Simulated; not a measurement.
**Ti2C: a listed cell, distorted in several ways**

How do energy, forces, pressure and gap of Ti2C change under random distortions, further strains and shifts, swapped elements, distortions that keep the symmetry? Each case is one self-consistent run.

Program: an electronic-structure code. Level of theory: DFT PBEsol, scalar-relativistic, plane waves, PAW. These are calculated values, not measurements.

## 1. Starting point

The structure is trigonal, space group R-3m (No. 166). Conventional cell: a = 3.081 Å, b = 3.081 Å, c = 14.441 Å, α = 90.00°, β = 90.00°, γ = 120.00°. Ti (site symmetry 3m) is surrounded by 3 C at 2.11 Å. Around C (site symmetry -3m) lie 6 Ti at 2.11 Å.

Structure file:

```
Ti C
1.0
     1.54070    0.88952    4.81377
    -1.54070    0.88952    4.81377
     0.00000   -1.77905    4.81377
Ti C
2 1
Direct
  0.24550 0.24550 0.24550
  0.75450 0.75450 0.75450
  0.50000 0.50000 0.50000
```

The structure comes from the Materials Project (structure only).

## 2. A change within the space group

Against the listed cell: strain xx, yy, zz, yz, xz, xy = +5.7, +5.7, -3.3, +0.0, +0.0, +0.0 %; atoms moved by 0.15 Å root mean square, at most 0.18 Å.

input.yaml reads:

```yaml
crystal:
  lattice:
    - [1.6283176866, 0.9401096546, 4.6542896574]
    - [-1.6283176866, 0.9401096546, 4.6542896574]
    - [0.0, -1.8802193092, 4.6542896574]
  atoms:
    - { symbol: Ti, position: [0.2327765647, 0.2327765647, 0.2327765647] }
    - { symbol: Ti, position: [0.7672234353, 0.7672234353, 0.7672234353] }
    - { symbol: C, position: [0.5, 0.5, 0.5] }
basis:
  ecutwfc: 420
kpoints:
  mp_grid: { grid: [15, 15, 15] }
hamiltonian:
  xc: pbesol
scf:
  occupations: { method: gaussian, width: 0.1 }
output:
  forces: true
  stress: true
  eigenvalues: true
  populations: true
```

Command:

```bash
dft run input.yaml --threads 1 --pin off --max-ram 1331MiB --backend cpu --events-out ev --progress --plain --runs-dir out
```

Output, shortened:

```text
Warning: RAYON_NUM_THREADS=1 ignored (pool sized by the plan → 1); use --threads N
[...]
Pseudopotentials: kind: paw
Pseudopotential: Ti, paw, valence charge 12, recommended cutoff 420 eV (normal), Ti.paw
Pseudopotential: C, paw, valence charge 4, recommended cutoff 420 eV (normal), C.paw
Functional definition: PBEsol
[...]
Crystal: 3 atoms, lattice volume = 42.749 Å³
Basis set: ecut = 420 eV, 843 PW (Γ), FFT grids on a1−a3, a2−a3, a3, exchange–correlation on 48×48×72 points (8 copies of the dense FFT grid, shifted against one another)
Bands: 18, of which v1, the nominal top of the filled ones, is band 14 counted from 1 (13 counted from 0)
Symmetry: 12 space group operations
Space group: R-3m (ITA 166), of the structure as read, at distance tolerance 3.5e-5 Å
k-points: 344 of 3375
[...]
SCF iter   1: F=—  HF=-5195.781453 eV  |F-HF|=—  |Δ(HF+E_count)|=         —  Δρ=7.91e-3  dr2=1.86e-2  ethr=1.77e-3  ⟨swp⟩=4.1  Hψ=25172  notcnv=0
[...]
SCF iter   6: F=-5195.775906 eV  HF=-5195.775906 eV  |F-HF|=5.23e-9  |Δ(HF+E_count)|=   1.03e-7  Δρ=1.07e-5  dr2=3.28e-8  ethr=3.57e-10  ⟨swp⟩=5.0  Hψ=26836  notcnv=0
[...]
SCF converged after 6 iterations
Free energy (F): -5195.775906 eV
[...]
E sigma→0 (E₀):  -5195.769962 eV
Entropy (-TS):   -0.011888 eV (-3.963 meV/atom)
Fermi energy:    11.801486 eV
[...]
--- Forces (eV/Å), atoms counted from 1 ---
  atom   1  Ti    -0.00000000    -0.00000000     3.23100708
  atom   2  Ti     0.00000000     0.00000000    -3.23100708
  atom   3  C      0.00000000    -0.00000000     0.00000000
[...]
--- Stress (GPa, compression-positive) ---
       -6.430559       0.000000       0.000000
        0.000000      -6.430559      -0.000000
        0.000000      -0.000000      13.806647
  P = ⅓ Tr σ = 0.3152 GPa (3.152 kbar)
--- Band table (eV; the first three rows and the last of 344) ---
  k-point 0: bands = ["-44.5932", "-44.3841", "-21.2777", "-20.8740", "-20.8740", "-20.6647", "-20.6647", "-20.6070", "0.7980", "7.1980", "8.3177", "8.3177", "10.3363", "11.7213", "11.7213", "14.1724", "14.1724", "14.4926"]
[...]
--- Löwdin populations: 3 sites ---
  site symbol       q [e]
     0     Ti     11.4392
     1     Ti     11.4392
     2      C      4.8990
  spilling = 0.007949 (of n_electrons = 28.000000)
```

Wall time 18 s (1 thread of an Arm CPU, shared host); peak memory 0.47 GiB.

By site:

| atom | Löwdin electrons |
| --- | --- |
| Ti1 | 11.44 |
| Ti2 | 11.44 |
| C3 | 4.90 |

The Löwdin counts miss 0.22 of the 28 electrons, which the atomic orbitals do not span, so they are no charges.

## 3. Substitution of an element, cell strained: C → Sn, first probe

Against the listed cell: Sn takes all sites of C, and lengths are scaled by 1.095 as a first guess of the size; strain xx, yy, zz, yz, xz, xy = -2.2, -2.2, -2.2, +0.0, +0.0, +0.0 %.

input.yaml reads:

```yaml
crystal:
  lattice:
    - [1.6499082605, 0.9525749783, 5.1549867079]
    - [-1.6499082605, 0.9525749783, 5.1549867079]
    - [0.0, -1.9051499566, 5.1549867079]
  atoms:
    - { symbol: Ti, position: [0.24549783, 0.24549783, 0.24549783] }
    - { symbol: Ti, position: [0.75450217, 0.75450217, 0.75450217] }
    - { symbol: Sn, position: [0.5, 0.5, 0.5] }
basis:
  ecutwfc: 420
kpoints:
  mp_grid: { grid: [6, 6, 6] }
hamiltonian:
  xc: pbesol
scf:
  occupations: { method: gaussian, width: 0.1 }
output:
  forces: true
  stress: true
  eigenvalues: true
```

Command:

```bash
dft run input.yaml --threads 1 --pin off --max-ram 1331MiB --backend cpu --events-out ev --progress --plain --runs-dir out
```

Output, shortened:

```text
[...]
SCF converged after 7 iterations
Free energy (F): -10890.696340 eV
[...]
E sigma→0 (E₀):  -10890.691470 eV
Entropy (-TS):   -0.009740 eV (-3.247 meV/atom)
Fermi energy:    15.709211 eV
[...]
--- Forces (eV/Å), atoms counted from 1 ---
  atom   1  Ti    -0.00000000     0.00000000     9.99189154
  atom   2  Ti     0.00000000    -0.00000000    -9.99189154
  atom   3  Sn    -0.00000000     0.00000000     0.00000000
[...]
--- Stress (GPa, compression-positive) ---
       89.438467       0.000000       0.000000
        0.000000      89.438467       0.000000
        0.000000       0.000000      62.044501
  P = ⅓ Tr σ = 80.3071 GPa (803.071 kbar)
--- Band table (eV; the first three rows and the last of 32) ---
  k-point 0: bands = ["-40.6049", "-40.5455", "-17.3407", "-17.1227", "-17.1227", "-16.9570", "-16.9570", "-16.9514", "-5.9506", "-5.9506", "-5.8632", "-5.8632", "-5.8251", "5.0806", "10.9990", "14.3024", "14.3024", "14.4953", "15.9946", "15.9946", "16.4355", "17.5090", "17.5090"]
[...]
```

Wall time 2.6 s (1 thread of an Arm CPU, shared host); peak memory 0.33 GiB.

## 4. Substitution of an element, cell strained: C → Sn

input.yaml, as its differences from that of step 3:

```diff
@@ -12,3 +12,3 @@
 kpoints:
-  mp_grid: { grid: [6, 6, 6] }
+  mp_grid: { grid: [15, 15, 15] }
 hamiltonian:
```

Command:

```bash
dft run input.yaml --threads 1 --pin off --max-ram 1331MiB --backend cpu --events-out ev --progress --plain --runs-dir out
```

Output, shortened:

```text
Warning: RAYON_NUM_THREADS=1 ignored (pool sized by the plan → 1); use --threads N
[...]
[... 2 set-up lines as earlier in the session ...]
Pseudopotential: Sn, paw, valence charge 14, recommended cutoff 420 eV (normal), Sn.paw
[... 1 set-up line as earlier in the session ...]
[...]
Crystal: 3 atoms, lattice volume = 48.611 Å³
Basis set: ecut = 420 eV, 965 PW (Γ), FFT grids on a1−a3, a2−a3, a3, exchange–correlation on 48×48×80 points (8 copies of the dense FFT grid, shifted against one another)
Bands: 23, of which v1, the nominal top of the filled ones, is band 19 counted from 1 (18 counted from 0)
[... 1 set-up line as earlier in the session ...]
Space group: R-3m (ITA 166), of the structure as read, at distance tolerance 3.6e-5 Å
k-points: 344 of 3375
[...]
SCF iter   1: F=—  HF=-10890.716263 eV  |F-HF|=—  |Δ(HF+E_count)|=         —  Δρ=8.90e-3  dr2=5.83e-2  ethr=1.77e-3  ⟨swp⟩=5.3  Hψ=33657  notcnv=0
[...]
SCF iter   7: F=-10890.700512 eV  HF=-10890.700512 eV  |F-HF|=1.33e-8  |Δ(HF+E_count)|=   1.13e-8  Δρ=6.73e-6  dr2=2.91e-8  ethr=2.63e-10  ⟨swp⟩=5.6  Hψ=32022  notcnv=0
[...]
SCF converged after 7 iterations
Free energy (F): -10890.700512 eV
[...]
E sigma→0 (E₀):  -10890.695071 eV
Entropy (-TS):   -0.010882 eV (-3.627 meV/atom)
Fermi energy:    15.681003 eV
[...]
--- Forces (eV/Å), atoms counted from 1 ---
  atom   1  Ti    -0.00000000     0.00000000     9.92210270
  atom   2  Ti     0.00000000    -0.00000000    -9.92210270
  atom   3  Sn    -0.00000000     0.00000000    -0.00000000
[...]
--- Stress (GPa, compression-positive) ---
       89.542183       0.000000       0.000000
        0.000000      89.542183       0.000000
        0.000000       0.000000      62.048215
  P = ⅓ Tr σ = 80.3775 GPa (803.775 kbar)
--- Band table (eV; the first three rows and the last of 344) ---
[... band rows left out ...]
[...]
```

It took 22 s on 1 thread of an Arm CPU, shared host; peak memory 0.56 GiB.

## 5. Random moves and strain, cell strained

What differs from the listed cell: strain xx, yy, zz, yz, xz, xy = +2.0, +3.4, +2.9, -1.0, +0.2, +0.6 %; atoms moved by 0.15 Å root mean square, at most 0.20 Å.

input.yaml reads:

```yaml
crystal:
  lattice:
    - [1.587221958, 0.8813831117, 4.9473031606]
    - [-1.5551860519, 0.8622476403, 4.9405857165]
    - [-0.0005538513, -1.8880438476, 4.9706301138]
  atoms:
    - { symbol: Ti, position: [0.3136986674, 0.245151822, 0.1922323978] }
    - { symbol: Ti, position: [0.6985946234, 0.7677515818, 0.7915077703] }
    - { symbol: C, position: [0.4877034639, 0.4870998415, 0.5162598319] }
basis:
  ecutwfc: 420
kpoints:
  mp_grid: { grid: [14, 14, 14] }
hamiltonian:
  xc: pbesol
scf:
  occupations: { method: gaussian, width: 0.1 }
output:
  forces: true
  stress: true
  eigenvalues: true
  populations: true
```

Command:

```bash
dft run input.yaml --threads 1 --pin off --max-ram 1331MiB --backend cpu --events-out ev --progress --plain --runs-dir out
```

Output, shortened:

```text
Warning: RAYON_NUM_THREADS=1 ignored (pool sized by the plan → 1); use --threads N
[...]
[... 4 set-up lines as earlier in the session ...]
[...]
Crystal: 3 atoms, lattice volume = 42.948 Å³
Basis set: ecut = 420 eV, 837 PW (Γ), FFT grids on a1−a2, a2−a3, a2, exchange–correlation on 48×48×72 points (8 copies of the dense FFT grid, shifted against one another)
Bands: 18, of which v1, the nominal top of the filled ones, is band 14 counted from 1 (13 counted from 0)
Symmetry: 1 space group operations
Space group: P1 (ITA 1), of the structure as read, at distance tolerance 3.5e-5 Å
k-points: 1376 of 2744 (time reversal used)
[...]
SCF converged after 7 iterations
Free energy (F): -5195.977315 eV
[...]
E sigma→0 (E₀):  -5195.971163 eV
Entropy (-TS):   -0.012305 eV (-4.102 meV/atom)
Fermi energy:    11.895462 eV
[...]
--- Forces (eV/Å), atoms counted from 1 ---
  atom   1  Ti    -0.60964252    -1.30850131    -1.52350731
  atom   2  Ti     0.87816771     0.46967676     1.13658913
  atom   3  C     -0.26852877     0.83882983     0.38692630
[...]
--- Stress (GPa, compression-positive) ---
      -17.397802      -1.812007      -5.614335
       -1.812007     -17.362765      -4.443944
       -5.614334      -4.443943     -16.434638
  P = ⅓ Tr σ = -17.0651 GPa (-170.651 kbar)
--- Band table (eV; the first three rows and the last of 1376) ---
  k-point 0: bands = ["-44.7403", "-44.6348", "-21.3155", "-20.9839", "-20.9161", "-20.8976", "-20.8373", "-20.8228", "0.9151", "7.5128", "9.6444", "9.8418", "10.0646", "12.4797", "12.5350", "12.7287", "13.4743", "13.6918"]
[...]
--- Löwdin populations: 3 sites ---
  site symbol       q [e]
     0     Ti     11.4518
     1     Ti     11.4381
     2      C      4.8780
  spilling = 0.008289 (of n_electrons = 28.000000)
```

Wall time 2.4 min (1 thread of an Arm CPU, shared host); peak memory 1.2 GiB.

By site:

| atom | Löwdin electrons |
| --- | --- |
| Ti1 | 11.45 |
| Ti2 | 11.44 |
| C3 | 4.88 |

The Löwdin counts miss 0.23 of the 28 electrons, which the atomic orbitals do not span, so they are no charges.

## 6. One element swapped, cell strained: Ti → Hf, first probe

What differs from the listed cell: Hf takes all sites of Ti, and lengths are scaled by 1.045 as a first guess of the size; strain xx, yy, zz, yz, xz, xy = +2.9, +2.9, +2.9, +0.0, +0.0, +0.0 %.

input.yaml reads:

```yaml
crystal:
  lattice:
    - [1.6572477965, 0.9568124614, 5.1779184135]
    - [-1.6572477965, 0.9568124614, 5.1779184135]
    - [0.0, -1.9136249227, 5.1779184135]
  atoms:
    - { symbol: Hf, position: [0.24549783, 0.24549783, 0.24549783] }
    - { symbol: Hf, position: [0.75450217, 0.75450217, 0.75450217] }
    - { symbol: C, position: [0.5, 0.5, 0.5] }
basis:
  ecutwfc: 420
kpoints:
  mp_grid: { grid: [6, 6, 6] }
hamiltonian:
  xc: pbesol
scf:
  occupations: { method: gaussian, width: 0.1 }
output:
  forces: true
  stress: true
  eigenvalues: true
```

Command:

```bash
dft run input.yaml --threads 1 --pin off --max-ram 1331MiB --backend cpu --events-out ev --progress --plain --runs-dir out
```

Output, shortened:

```text
Warning: RAYON_NUM_THREADS=1 ignored (pool sized by the plan → 1); use --threads N
[...]
[... 1 set-up line as earlier in the session ...]
Pseudopotential: Hf, paw, valence charge 26, recommended cutoff 420 eV (normal), Hf.paw
[... 2 set-up lines as earlier in the session ...]
[...]
Crystal: 3 atoms, lattice volume = 49.263 Å³
Basis set: ecut = 420 eV, 977 PW (Γ), FFT grids on a1−a3, a2−a3, a3, exchange–correlation on 48×48×80 points (8 copies of the dense FFT grid, shifted against one another)
Bands: 34, of which v1, the nominal top of the filled ones, is band 28 counted from 1 (27 counted from 0)
[... 1 set-up line as earlier in the session ...]
Space group: R-3m (ITA 166), of the structure as read, at distance tolerance 3.7e-5 Å
k-points: 32 of 216
[...]
SCF iter   1: F=—  HF=-31444.811763 eV  |F-HF|=—  |Δ(HF+E_count)|=         —  Δρ=8.90e-3  dr2=4.88e-2  ethr=1.77e-3  ⟨swp⟩=4.2  Hψ=3448  notcnv=0
[...]
SCF iter   8: F=-31444.797557 eV  HF=-31444.797557 eV  |F-HF|=9.16e-9  |Δ(HF+E_count)|=   6.00e-8  Δρ=4.27e-6  dr2=1.14e-8  ethr=1.79e-10  ⟨swp⟩=8.8  Hψ=4754  notcnv=0
[...]
SCF converged after 8 iterations
Free energy (F): -31444.797557 eV
[...]
E sigma→0 (E₀):  -31444.790655 eV
Entropy (-TS):   -0.013805 eV (-4.602 meV/atom)
Fermi energy:    19.143146 eV
[...]
--- Forces (eV/Å), atoms counted from 1 ---
  atom   1  Hf    -0.00000000    -0.00000000    -0.09671451
  atom   2  Hf     0.00000000     0.00000000     0.09671451
  atom   3  C     -0.00000000     0.00000000    -0.00000000
[...]
--- Stress (GPa, compression-positive) ---
       -6.248190       0.000000       0.000000
        0.000000      -6.248190       0.000000
        0.000000       0.000000      -0.768569
  P = ⅓ Tr σ = -4.4216 GPa (-44.216 kbar)
--- Band table (eV; the first three rows and the last of 32) ---
[...]
```

It took 3.5 s on 1 thread of an Arm CPU, shared host; peak memory 0.34 GiB.

## 7. Substitution of an element, cell strained: Ti → Hf

input.yaml, as its differences from that of step 6:

```diff
@@ -12,3 +12,3 @@
 kpoints:
-  mp_grid: { grid: [6, 6, 6] }
+  mp_grid: { grid: [15, 15, 15] }
 hamiltonian:
@@ -21 +21,2 @@
   eigenvalues: true
+  populations: true
```

Command:

```bash
dft run input.yaml --threads 1 --pin off --max-ram 1331MiB --backend cpu --events-out ev --progress --plain --runs-dir out
```

Output, shortened:

```text
Warning: RAYON_NUM_THREADS=1 ignored (pool sized by the plan → 1); use --threads N
[...]
[... 4 set-up lines as earlier in the session ...]
[...]
Crystal: 3 atoms, lattice volume = 49.263 Å³
Basis set: ecut = 420 eV, 977 PW (Γ), FFT grids on a1−a3, a2−a3, a3, exchange–correlation on 48×48×80 points (8 copies of the dense FFT grid, shifted against one another)
Bands: 34, of which v1, the nominal top of the filled ones, is band 28 counted from 1 (27 counted from 0)
[... 2 set-up lines as earlier in the session ...]
k-points: 344 of 3375
[...]
SCF iter   1: F=—  HF=-31444.829094 eV  |F-HF|=—  |Δ(HF+E_count)|=         —  Δρ=9.51e-3  dr2=5.62e-2  ethr=1.77e-3  ⟨swp⟩=4.1  Hψ=36964  notcnv=0  defer=1
[...]
SCF iter   8: F=-31444.812060 eV  HF=-31444.812060 eV  |F-HF|=1.19e-8  |Δ(HF+E_count)|=   6.71e-8  Δρ=4.75e-6  dr2=1.42e-8  ethr=1.79e-10  ⟨swp⟩=8.9  Hψ=51261  notcnv=0
[...]
SCF converged after 8 iterations
Free energy (F): -31444.812060 eV
[...]
E sigma→0 (E₀):  -31444.807456 eV
Entropy (-TS):   -0.009209 eV (-3.070 meV/atom)
Fermi energy:    19.132951 eV
[...]
--- Forces (eV/Å), atoms counted from 1 ---
  atom   1  Hf    -0.00000000    -0.00000000    -0.08689593
  atom   2  Hf     0.00000000     0.00000000     0.08689593
  atom   3  C     -0.00000000     0.00000000    -0.00000000
[...]
--- Stress (GPa, compression-positive) ---
       -6.194300       0.000000       0.000000
        0.000000      -6.194300       0.000000
        0.000000       0.000000      -1.537698
  P = ⅓ Tr σ = -4.6421 GPa (-46.421 kbar)
--- Band table (eV; the first three rows and the last of 344) ---
[...]
--- Löwdin populations: 3 sites ---
  site symbol       q [e]
     0     Hf     25.5781
     1     Hf     25.5781
     2      C      4.6944
  spilling = 0.002668 (of n_electrons = 56.000000)
```

It took 40 s on 1 thread of an Arm CPU, shared host; peak memory 0.61 GiB.

Per atom:

| atom | Löwdin electrons |
| --- | --- |
| Hf1 | 25.58 |
| Hf2 | 25.58 |
| C3 | 4.69 |

## 8. A change within the space group

The change: strain xx, yy, zz, yz, xz, xy = +1.9, +1.9, +0.4, +0.0, +0.0, +0.0 %; atoms moved by 0.25 Å root mean square, at most 0.31 Å.

input.yaml reads:

```yaml
crystal:
  lattice:
    - [1.5696324928, 0.9062277422, 4.8319659026]
    - [-1.5696324928, 0.9062277422, 4.8319659026]
    - [0.0, -1.8124554845, 4.8319659026]
  atoms:
    - { symbol: Ti, position: [0.2242957211, 0.2242957211, 0.2242957211] }
    - { symbol: Ti, position: [0.7757042789, 0.7757042789, 0.7757042789] }
    - { symbol: C, position: [0.5, 0.5, 0.5] }
basis:
  ecutwfc: 420
kpoints:
  mp_grid: { grid: [15, 15, 15] }
hamiltonian:
  xc: pbesol
scf:
  occupations: { method: gaussian, width: 0.1 }
output:
  forces: true
  stress: true
  eigenvalues: true
```

Command:

```bash
dft run input.yaml --threads 1 --pin off --max-ram 1331MiB --backend cpu --events-out ev --progress --plain --runs-dir out
```

Output, shortened:

```text
Warning: RAYON_NUM_THREADS=1 ignored (pool sized by the plan → 1); use --threads N
[...]
[... 4 set-up lines as earlier in the session ...]
[...]
Crystal: 3 atoms, lattice volume = 41.239 Å³
Basis set: ecut = 420 eV, 803 PW (Γ), FFT grids on a1−a3, a2−a3, a3, exchange–correlation on 48×48×72 points (8 copies of the dense FFT grid, shifted against one another)
Bands: 18, of which v1, the nominal top of the filled ones, is band 14 counted from 1 (13 counted from 0)
[... 2 set-up lines as earlier in the session ...]
k-points: 344 of 3375
[...]
SCF iter   1: F=—  HF=-5194.614891 eV  |F-HF|=—  |Δ(HF+E_count)|=         —  Δρ=7.86e-3  dr2=2.21e-2  ethr=1.77e-3  ⟨swp⟩=4.1  Hψ=28078  notcnv=0
[...]
SCF iter   6: F=-5194.609899 eV  HF=-5194.609899 eV  |F-HF|=2.77e-9  |Δ(HF+E_count)|=   2.66e-8  Δρ=9.13e-6  dr2=2.73e-8  ethr=3.57e-10  ⟨swp⟩=5.2  Hψ=25616  notcnv=0
[...]
SCF converged after 6 iterations
Free energy (F): -5194.609899 eV
[...]
E sigma→0 (E₀):  -5194.599859 eV
Entropy (-TS):   -0.020082 eV (-6.694 meV/atom)
Fermi energy:    12.181303 eV
[...]
--- Forces (eV/Å), atoms counted from 1 ---
  atom   1  Ti    -0.00000000    -0.00000000     6.96572553
  atom   2  Ti     0.00000000     0.00000000    -6.96572553
  atom   3  C      0.00000000    -0.00000000     0.00000000
[...]
--- Stress (GPa, compression-positive) ---
       27.666042       0.000000       0.000000
        0.000000      27.666042      -0.000000
        0.000000      -0.000000      33.849740
  P = ⅓ Tr σ = 29.7273 GPa (297.273 kbar)
--- Band table (eV; the first three rows and the last of 344) ---
  k-point 0: bands = ["-43.9297", "-43.5151", "-20.7171", "-20.2128", "-20.2128", "-19.8361", "-19.8361", "-19.7490", "1.0983", "7.0489", "8.0434", "8.0434", "10.6182", "12.0063", "12.0063", "15.0706", "15.0706", "15.8395"]
[...]
```

It took 14 s on 1 thread of an Arm CPU, shared host; peak memory 0.47 GiB.

## 9. All points side by side

```
step                                                case  energy (meV/atom)  pressure (GPa)  largest force (eV/Å)  gap on the mesh (eV)
   2                     a change within the space group               +0.0             0.3                  3.23                  0.00
   4   substitution of an element, cell strained: C → Sn                n/a            80.4                  9.92                  0.00
   5              random moves and strain, cell strained             -67.1*           -17.1                  2.10                  0.00
   7  substitution of an element, cell strained: Ti → Hf                n/a            -4.6                  0.09                  0.00
   8                     a change within the space group             +390.0            29.7                  6.97                  0.00
```

Energies are counted from step 2, with the smearing taken to zero; a star marks another k mesh, which can shift energies by itself, so starred rows don't rank against the others. Other atoms or functionals have another zero of energy (n/a). A gap of 0.00 means none on the mesh at this level.

What this shows: Among the distorted cells of the listed formula and level the largest force, 6.97 eV/Å, comes in step 8, shared by 2 atoms. The distorted cells of the listed formula and level show no gap on the mesh. Spin-orbit coupling is left out for Hf.
